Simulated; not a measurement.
# Ga: response to strain

Aim: deform Ga (zz strain of +1 %) and compute stress, forces and field gradients with LAPW, PAW and all-electron datasets made for the crystal.

Computed with an electronic-structure code (DFT PBEsol, scalar-relativistic, unless a step's input says otherwise).

**1. Starting point**

Symmetry: Cmce, No. 64, orthorhombic system. Conventional cell: a = 4.511 Å, b = 7.645 Å, c = 4.517 Å, α = 90.00°, β = 90.00°, γ = 90.00°. Ga (site symmetry m) has 7 Ga at 2.44 to 2.79 Å as nearest neighbours.

As a file:

```
Ga
1.0
     2.25535   -3.82240    0.00000
     2.25535    3.82240    0.00000
     0.00000    0.00000    4.51670
Ga
4
Direct
  0.15250 0.84750 0.07850
  0.65250 0.34750 0.42150
  0.84750 0.15250 0.92150
  0.34750 0.65250 0.57850
```

Atoms are numbered in the order of the input: Ga1, Ga2, Ga3, Ga4.

**2. The deformed structure**

Space group Cmce before, Cmce after.

**3. Full-potential LAPW**

input.yaml reads:

```yaml
crystal:
  lattice:
    - [2.25535, -3.8224, 0.0]
    - [2.25535, 3.8224, 0.0]
    - [0.0, 0.0, 4.561867]
  atoms:
    - { symbol: Ga, position: [0.1525, 0.8475, 0.0785] }
    - { symbol: Ga, position: [0.6525, 0.3475, 0.4215] }
    - { symbol: Ga, position: [0.8475, 0.1525, 0.9215] }
    - { symbol: Ga, position: [0.3475, 0.6525, 0.5785] }
kpoints:
  mp_grid: { grid: [9, 9, 8] }
  band_path:
    path:
      - [0.0, 0.0, 0.0]
      - [-0.5, 0.5, 0.0]
      - [-0.337035342, 0.662964658, 0.0]
      - [0.337035342, 0.337035342, 0.0]
      - [0.0, 0.0, 0.0]
      - [0.0, 0.0, 0.5]
      - [0.337035342, 0.337035342, 0.5]
      - [-0.337035342, 0.662964658, 0.5]
      - [-0.5, 0.5, 0.5]
    npoints: 5
scf:
  occupations: { method: fermi_dirac, width: 0.05 }
hamiltonian:
  xc: pbesol
  pseudopotentials: { kind: all_electron, lapw: { basis_error: 0.001 } }
output:
  forces: true
  stress: true
  eigenvalues: true
```

Launch:

```console
dft run input.yaml --threads 1 --pin off --max-ram 6144MiB --backend cpu --events-out ev --progress --plain --runs-dir out
```

The log of the run, shortened:

```text
LAPW: plane waves up to 9.238 Å⁻¹, error target 1.0e-3 eV per atom; small_component_spin mean_spin; Ga in spheres of 1.220 Å, 21 of its electrons in bands, Dirac shells []
[...]
Pseudopotentials: kind: all_electron
Pseudopotential: Ga, LAPW, valence charge 21, Koelling and Harmon's equation, gaussian nucleus
Functional definition: PBEsol
[...]
Crystal: 4 atoms, lattice volume = 78.654 Å³
Basis set: ecut = 325.16292237658416 eV, 1057 PW (Γ), exchange–correlation at level 2
Bands: 51, of which v1, the nominal top of the filled ones, is band 42 counted from 1 (41 counted from 0)
Symmetry: 8 space group operations
Space group: Cmce (ITA 64), of the structure as read, at distance tolerance 4.3e-5 Å
k-points: 125 of 648
[...]
SCF iter   1: F=—  HF=-211440.315708 eV  |F-HF|=—  |Δ(HF+E_count)|=         —  Δρ=1.98e-2  dr2=2.25e-1  ethr=2.67e-4  ⟨swp⟩=2.9  Hψ=39746  notcnv=0
[...]
the basis was enlarged: its passes take 116.1 KiB over the memory plan, 1 of 1 planned eigensolver slots
[...]
SCF iter   7: F=-211440.135382 eV  HF=-211440.135382 eV  |F-HF|=7.16e-9  |Δ(HF+E_count)|=   3.48e-7  Δρ=5.87e-6  dr2=1.61e-8  ethr=6.56e-10  ⟨swp⟩=2.9  Hψ=18344  notcnv=0
[...]
NSCF: frozen V_eff on 41 k-points
SCF converged after 7 iterations
Free energy (F): -211440.135382 eV
[...]
E sigma→0 (E₀):  -211440.131387 eV
Entropy (-TS):   -0.007990 eV (-1.998 meV/atom)
Fermi energy:    10.830958 eV
[...]
--- Forces (eV/Å), atoms counted from 1 ---
  atom   1  Ga    -0.00000000    -0.44620312     0.12325798
  atom   2  Ga     0.00000000    -0.44620312    -0.12325798
  atom   3  Ga     0.00000000     0.44620312    -0.12325798
  atom   4  Ga    -0.00000000     0.44620312     0.12325798
[...]
--- Stress (GPa, compression-positive) ---
       -2.436316       0.000000       0.000000
        0.000000       0.156494       0.000000
        0.000000       0.000000      -2.751317
  P = ⅓ Tr σ = -1.6770 GPa (-16.770 kbar)
--- Band table (eV; the first three rows and the last of 125) ---
[...]
```

Run time: 38 s. Hardware: 1 thread of AMD EPYC 9R45 (Zen 5), shared host; peak memory 0.99 GiB.

Read from it: pressure -1.68 GPa; no gap; largest force 0.463 eV/Å.

**4. PAW on the default files**

input.yaml reads:

```yaml
crystal:
  lattice:
    - [2.25535, -3.8224, 0.0]
    - [2.25535, 3.8224, 0.0]
    - [0.0, 0.0, 4.561867]
  atoms:
    - { symbol: Ga, position: [0.1525, 0.8475, 0.0785] }
    - { symbol: Ga, position: [0.6525, 0.3475, 0.4215] }
    - { symbol: Ga, position: [0.8475, 0.1525, 0.9215] }
    - { symbol: Ga, position: [0.3475, 0.6525, 0.5785] }
kpoints:
  mp_grid: { grid: [9, 9, 8] }
scf:
  occupations: { method: fermi_dirac, width: 0.05 }
hamiltonian:
  xc: pbesol
  pseudopotentials: { kind: paw }
output:
  forces: true
  stress: true
  eigenvalues: true
  efg: { contact_densities: true }
```

Launch:

```console
dft run input.yaml --threads 1 --pin off --max-ram 6144MiB --backend cpu --events-out ev --progress --plain --runs-dir out
```

The log of the run, shortened:

```text
[...]
Pseudopotentials: kind: paw
Pseudopotential: Ga, paw, valence charge 13, recommended cutoff 420 eV (normal)
Functional definition: PBEsol
[...]
Crystal: 4 atoms, lattice volume = 78.654 Å³
Basis set: ecut = 420 eV, 1525 PW (Γ), exchange–correlation on 60×60×64 points (8 copies of the dense FFT grid, shifted against one another)
Bands: 32, of which v1, the nominal top of the filled ones, is band 26 counted from 1 (25 counted from 0)
Symmetry: 8 space group operations
Space group: Cmce (ITA 64), of the structure as read, at distance tolerance 4.3e-5 Å
k-points: 125 of 648
[...]
SCF iter   1: F=—  HF=-14972.762746 eV  |F-HF|=—  |Δ(HF+E_count)|=         —  Δρ=2.02e-3  dr2=3.66e-3  ethr=1.77e-3  ⟨swp⟩=6.0  Hψ=15543  notcnv=0  defer=5
[...]
--- Stress (GPa, compression-positive) ---
       -2.468780      -0.000000       0.000000
       -0.000000       0.146396       0.000000
        0.000000       0.000000      -2.784085
  P = ⅓ Tr σ = -1.7022 GPa (-17.022 kbar)
--- PAW observables at the nuclei: V_zz in 10²¹ V/m², potentials from the cell's mean, atoms counted from 1 ---
  atom   1  Ga V_zz =    -5.291074   η = 0.0822   by run symmetry: allowed
            electrostatic potential = -4132.075845 V   contact ρ = 187062.577828 e/Å³
  atom   2  Ga V_zz =    -5.291074   η = 0.0822   by run symmetry: allowed
            electrostatic potential = -4132.075845 V   contact ρ = 187062.577828 e/Å³
  atom   3  Ga V_zz =    -5.291074   η = 0.0822   by run symmetry: allowed
            electrostatic potential = -4132.075845 V   contact ρ = 187062.577828 e/Å³
  atom   4  Ga V_zz =    -5.291074   η = 0.0822   by run symmetry: allowed
            electrostatic potential = -4132.075845 V   contact ρ = 187062.577828 e/Å³
--- Band table (eV; the first three rows and the last of 125) ---
[...]
```

Run time: 4.5 s. Hardware: 1 thread of AMD EPYC 9R45 (Zen 5), shared host; peak memory 0.56 GiB.

In short: pressure -1.70 GPa; no gap; largest force 0.465 eV/Å; Vzz Ga1 -5.29 (η = 0.08) (10²¹ V/m²).

**5. All-electron PAW on datasets made for the crystal**

input.yaml, as its differences from that of step 4:

```diff
@@ -16,3 +16,3 @@
   xc: pbesol
-  pseudopotentials: { kind: paw }
+  pseudopotentials: { kind: all_electron, datasets: crystal }
 output:
```

Launch:

```console
dft run input.yaml --threads 1 --pin off --max-ram 6144MiB --backend cpu --events-out ev --progress --plain --runs-dir out
```

The log of the run, shortened:

```text
[...]
Pseudopotentials: kind: all_electron
Pseudopotential: Ga, paw, valence charge 13, recommended cutoff 300 eV (normal), Koelling and Harmon's equation, gaussian nucleus
Functional definition: PBEsol
[...]
Crystal: 4 atoms, lattice volume = 78.654 Å³
Basis set: ecut = 300 eV, 909 PW (Γ), exchange–correlation on 54×54×54 points (8 copies of the dense FFT grid, shifted against one another)
Bands: 32, of which v1, the nominal top of the filled ones, is band 26 counted from 1 (25 counted from 0)
Symmetry: 8 space group operations
Space group: Cmce (ITA 64), of the structure as read, at distance tolerance 4.3e-5 Å
k-points: 125 of 648
[...]
SCF iter   1: F=—  HF=-211440.226669 eV  |F-HF|=—  |Δ(HF+E_count)|=         —  Δρ=2.71e-2  dr2=5.07e-1  ethr=1.05e-3  ⟨swp⟩=3.4  Hψ=20098  notcnv=0
[...]
--- Stress (GPa, compression-positive) ---
       -2.439634      -0.000000       0.000000
       -0.000000       0.156434       0.000000
        0.000000       0.000000      -2.754138
  P = ⅓ Tr σ = -1.6791 GPa (-16.791 kbar)
--- PAW observables at the nuclei: V_zz in 10²¹ V/m², potentials from the cell's mean, atoms counted from 1 ---
  atom   1  Ga V_zz =    -5.310671   η = 0.0801   by run symmetry: allowed
            electrostatic potential = -4130.454945 V   contact ρ = 187130.578265 e/Å³
  atom   2  Ga V_zz =    -5.310671   η = 0.0801   by run symmetry: allowed
            electrostatic potential = -4130.454945 V   contact ρ = 187130.578265 e/Å³
  atom   3  Ga V_zz =    -5.310671   η = 0.0801   by run symmetry: allowed
            electrostatic potential = -4130.454945 V   contact ρ = 187130.578265 e/Å³
  atom   4  Ga V_zz =    -5.310671   η = 0.0801   by run symmetry: allowed
            electrostatic potential = -4130.454945 V   contact ρ = 187130.578265 e/Å³
--- Band table (eV; the first three rows and the last of 125) ---
[...]
```

It took 12 s on 1 thread of AMD EPYC 9R45 (Zen 5), shared host; peak memory 0.94 GiB.

This run gives: pressure -1.68 GPa; no gap; largest force 0.463 eV/Å; Vzz Ga1 -5.31 (η = 0.08) (10²¹ V/m²).

**6. Stress and forces compared**

Stress (GPa, compression positive):

```tsv
method	xx	yy	zz	yz	xz	xy
LAPW	-2.44	0.16	-2.75	0.00	0.00	0.00
PAW	-2.47	0.15	-2.78	0.00	0.00	0.00
crystal datasets	-2.44	0.16	-2.75	0.00	0.00	0.00
```

Forces (eV/Å):

```tsv
atom	LAPW x	LAPW y	LAPW z	PAW x	PAW y	PAW z	crystal datasets x	crystal datasets y	crystal datasets z
Ga1	0.000	-0.446	0.123	0.000	-0.448	0.124	0.000	-0.447	0.123
Ga2	0.000	-0.446	-0.123	0.000	-0.448	-0.124	0.000	-0.447	-0.123
Ga3	0.000	0.446	-0.123	0.000	0.448	-0.124	0.000	0.447	-0.123
Ga4	0.000	0.446	0.123	0.000	0.448	0.124	0.000	0.447	0.123
```

| method | pressure (GPa) | largest force (eV/Å) | Vzz Ga1 (10²¹ V/m²) | SCF cycles, all passes |
| --- | --- | --- | --- | --- |
| LAPW | -1.68 | 0.463 | – | 7 |
| PAW | -1.70 | 0.465 | -5.29 | 8 |
| crystal datasets | -1.68 | 0.463 | -5.31 | 9 |

**7. Results**

| quantity | value |
| --- | --- |
| pressure | LAPW -1.68, PAW -1.70, crystal datasets -1.68 GPa |
| largest shear or deviatoric stress (LAPW) | 1.83 GPa |

In words: The largest part of the stress beyond the pressure is 1.83 GPa in size, in the yy component; the atoms are carried along and not relaxed. No run of the undeformed cell stands beside it, so the pressure holds what the given cell had before the change. PAW: stress within 0.03 GPa of LAPW, forces within 2 meV/Å. Crystal datasets: stress within 0.01 GPa of LAPW, forces within 1 meV/Å.
